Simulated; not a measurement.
# AsBH₅NO: reading failed and doubtful runs

3 inputs were typed for AsBH₅NO. Each is run as it stands; the log then has to tell whether the result can be used.

Program: an electronic-structure code, Gaussian basis. Level of theory: the settings change from run to run. These are calculated values, not measurements.

**1. The geometry**

The structure was relaxed beforehand with PBE0-D4 in a triple-zeta def2 set.

9 atoms, charge 0, spin multiplicity 1.

Atoms are counted from 1 here; the program's logs count them from 0.

Bond lengths: B1–As2 2.053 Å, B1–O4 1.535 Å, B1–H5 1.200 Å, B1–H6 1.200 Å, As2–N3 1.782 Å, As2–O4 2.081 Å, N3–H7 1.006 Å, N3–H8 1.008 Å, O4–H9 0.963 Å. Angles: As2–B1–O4 69.2°, As2–B1–H5 114.8°, As2–B1–H6 115.9°, O4–B1–H5 111.8°, O4–B1–H6 114.2°, H5–B1–H6 120.2°, B1–As2–N3 101.1°, B1–As2–O4 43.6°, N3–As2–O4 99.5°, As2–N3–H7 120.7°, As2–N3–H8 120.3°, H7–N3–H8 114.5°, B1–O4–As2 67.3°, B1–O4–H9 111.9°, As2–O4–H9 110.2°.

**2. Input 1**

Input file in.yaml:

```yaml
crystal:
  periodic: [false, false, false]
  atoms:
    - {symbol: B, position_ang: [-0.712692, 0.830846, -0.550460]}
    - {symbol: As, position_ang: [0.888403, 0.499610, 0.691152]}
    - {symbol: N, position_ang: [1.497115, -1.051604, 0.060353]}
    - {symbol: O, position_ang: [-1.149904, 0.083095, 0.716391]}
    - {symbol: H, position_ang: [-0.751532, 0.125633, -1.520652]}
    - {symbol: H, position_ang: [-1.102488, 1.964100, -0.611917]}
    - {symbol: H, position_ang: [1.847954, -1.758196, 0.685253]}
    - {symbol: H, position_ang: [1.171265, -1.402848, -0.826311]}
    - {symbol: H, position_ang: [-1.599622, 0.663066, 1.339191]}
basis:
  gaussian: {orbitals: x2c-TZVPPall}
hamiltonian: {xc: {name: SVWN5}}
outputs: {forces: true}
output: {forces: true}
```

Launch:

```bash
dft run in.yaml --threads 4 --pin off --events-out ev --progress --plain --max-ram 10444MiB
```

Output:

```text
Error: YAML parse error: error: line 16 column 1: unknown field `outputs`, expected one of crystal, accuracy, basis, kpoints, hamiltonian, magnetization, projection, total_charge, correlation, batch, efield, external_charges, scf, relax, neb, saddle, md, ramp, phonons, dielectric, real_time, elastic, magnetic_configurations, gw, evaluate, workflow, output, checkpoint, execution
  --> <input>:16:1
   |
14 |   gaussian: {orbitals: x2c-TZVPPall}
15 | hamiltonian: {xc: {name: SVWN5}}
16 | outputs: {forces: true}
   | ^ unknown field `outputs`, expected one of crystal, accuracy, basis, kpoints, hamiltonian, magnetization, projection, total_charge, correlation, batch, efield, external_charges, scf, relax, neb, saddle, md, ramp, phonons, dielectric, real_time, elastic, magnetic_configurations, gw, evaluate, workflow, output, checkpoint, execution
17 | output: {forces: true}
   |
```

It took 0.05 s on 4 threads of Arm Neoverse V2, shared host.

What is wrong: The program refused the input. The input holds a key that doesn't belong there. To mend it, remove the key, or spell it as the input reference has it.

**3. Input 2**

Input file in.yaml:

```yaml
crystal:
  periodic: [true, true, true]
  atoms:
    - {symbol: B, position_ang: [-0.712692, 0.830846, -0.550460]}
    - {symbol: As, position_ang: [0.888403, 0.499610, 0.691152]}
    - {symbol: N, position_ang: [1.497115, -1.051604, 0.060353]}
    - {symbol: O, position_ang: [-1.149904, 0.083095, 0.716391]}
    - {symbol: H, position_ang: [-0.751532, 0.125633, -1.520652]}
    - {symbol: H, position_ang: [-1.102488, 1.964100, -0.611917]}
    - {symbol: H, position_ang: [1.847954, -1.758196, 0.685253]}
    - {symbol: H, position_ang: [1.171265, -1.402848, -0.826311]}
    - {symbol: H, position_ang: [-1.599622, 0.663066, 1.339191]}
basis:
  gaussian: {orbitals: def2-TZVP}
magnetization: {spin_polarized: true, initial_magnetization: 2}
hamiltonian: {xc: {name: PBE0-DH}}
accuracy: high
```

Same command.

Output:

```text
Error: YAML parse error: error: line 2 column 3: crystal: missing field `lattice` (a structure is typed as `lattice` and `atoms`, a molecule's as `atoms` in Å alone, or read from a run's directory, `checkpoint`)
 --> <input>:2:3
  |
1 | crystal:
2 |   periodic: [true, true, true]
  |   ^ crystal: missing field `lattice` (a structure is typed as `lattice` and `atoms`, a molecule's as `atoms` in Å alone, or read from a run's directory, `checkpoint`)
3 |   atoms:
4 |     - {symbol: B, position_ang: [-0.712692, 0.830846, -0.550460]}
  |
```

It took 0.05 s on 4 threads of Arm Neoverse V2, shared host.

**Diagnosis.** The program refused the input. The molecule is marked periodic without a cell. It also asks for charge 0 and multiplicity 3, another species or state than the molecule above. Fix: set periodic to false, or give a lattice, and set charge and spin to those of the species named.

**4. Input 3**

Input file in.yaml:

```yaml
crystal:
  periodic: [false, false, false]
  atoms:
    - {symbol: B, position_ang: [-0.712692, 0.830846, -0.550460]}
    - {symbol: As, position_ang: [0.888403, 0.499610, 0.691152]}
    - {symbol: N, position_ang: [1.497115, -1.051604, 0.060353]}
    - {symbol: O, position_ang: [-1.149904, 0.083095, 0.716391]}
    - {symbol: H, position_ang: [-0.751532, 0.125633, -1.520652]}
    - {symbol: H, position_ang: [-1.102488, 1.964100, -0.611917]}
    - {symbol: H, position_ang: [1.847954, -1.758196, 0.685253]}
    - {symbol: H, position_ang: [1.171265, -1.402848, -0.826311]}
    - {symbol: H, position_ang: [-1.599622, 0.663066, 1.339191]}
basis:
  gaussian: {orbitals: def2-SVP}
total_charge: -3
magnetization: {spin_polarized: true, initial_magnetization: 1}
hamiltonian: {xc: {name: RPBE}}
output: {forces: true}
```

Same command.

Output:

```text
Functional definition: RPBE
  name "RPBE"
  cite "Hammer, Hansen & Nørskov, Phys. Rev. B 59, 7413 (1999) doi:10.1103/PhysRevB.59.7413"
  cite "Perdew, Burke & Ernzerhof, Phys. Rev. Lett. 77, 3865 (1996) doi:10.1103/PhysRevLett.77.3865"
  parameter kappa = 0.804
  parameter beta = 0.06672455060314922
  exchange = rpbe_x(kappa = kappa, mu = beta*pi^2/3)
  correlation = pbe_c(beta = beta)
1122 factors; their error is unknown
mean field evaluation 1: about -65062.6946 eV, gradient 8.9e1 eV
mean field evaluation 2: about -64925.3473 eV, gradient 1.8e2 eV
mean field evaluation 4: about -65053.9771 eV, gradient 8.1e1 eV
mean field evaluation 8: about -65101.5787 eV, gradient 2.0e0 eV
mean field evaluation 16: about -65101.5601 eV, gradient 9.4e-2 eV
mean field evaluation 32: about -65099.0462 eV, gradient 1.0e1 eV
mean field evaluation 64: about -65100.9372 eV, gradient 4.3e0 eV
mean field evaluation 96: about -65100.6847 eV, gradient 1.8e0 eV
mean field evaluation 128: about -65097.5357 eV, gradient 1.2e1 eV
mean field evaluation 160: about -65101.1536 eV, gradient 5.5e-1 eV
mean field -65101.60778233 eV, -2392.4399585461 hartree, gradient 8.3e-6 eV, S^2 1.146997; 15 other end points of the search recorded, 0 dependent functions left out
the calculation of the forces begins
reference -65101.60781833 eV, -2392.4399598690 hartree; 31, 30 occupied and 68, 69 virtual orbitals, 1122 factors
Total energy: -65101.60781833 eV, -2392.4399598690 hartree
Atom 0 at    -0.712692     0.830846    -0.550460 Å, force     0.725224    -0.710340     1.295270 eV/Å
Atom 1 at     0.888403     0.499610     0.691152 Å, force     3.692343     4.753935     1.290372 eV/Å
Atom 2 at     1.497115    -1.051604     0.060353 Å, force     1.605632    -0.588141    -0.932127 eV/Å
Atom 3 at    -1.149904     0.083095     0.716391 Å, force    -3.129612    -3.144541    -1.984203 eV/Å
Atom 4 at    -0.751532     0.125633    -1.520652 Å, force    -0.263648    -0.456576    -1.412218 eV/Å
Atom 5 at    -1.102488     1.964100    -0.611917 Å, force    -0.621527     1.605434    -0.414936 eV/Å
Atom 6 at     1.847954    -1.758196     0.685253 Å, force     0.968256    -2.300459     1.399522 eV/Å
Atom 7 at     1.171265    -1.402848    -0.826311 Å, force    -0.633000    -1.286887    -1.863873 eV/Å
Atom 8 at    -1.599622     0.663066     1.339191 Å, force    -2.343668     2.127575     2.622193 eV/Å
Dipole moment:     0.585867     0.596651     0.251180 e Å
```

Run time: 10 s. Hardware: 4 threads of Arm Neoverse V2, shared host.

What is wrong: The run converged, but a converged run isn't a right one. The charge is far from anything that the molecule holds. The typed spin has to follow the charge. It asks for charge -3; the species has 0. Its energy belongs to another ion. Cure: type the charge that the molecule really has.

**5. Summary**

| input | level | ended | cause | time |
| --- | --- | --- | --- | --- |
| 1 | SVWN5/x2c-TZVPPall | refused | the input holds a key that doesn't belong there | 0.05 s |
| 2 | PBE0-DH/def2-TZVP | refused | the molecule is marked periodic without a cell | 0.05 s |
| 3 | RPBE/def2-SVP | converged | the charge is far from anything that the molecule holds | 10 s |

In words: 2 refused, 1 converged. A refusal costs next to no computing time. The dangerous case is the input that converges on a wrong geometry, charge, spin, basis or grid: often only a look at the input shows it.

A small anion of this charge may not be bound in the gas phase; the finite basis can hold electrons that would leave.
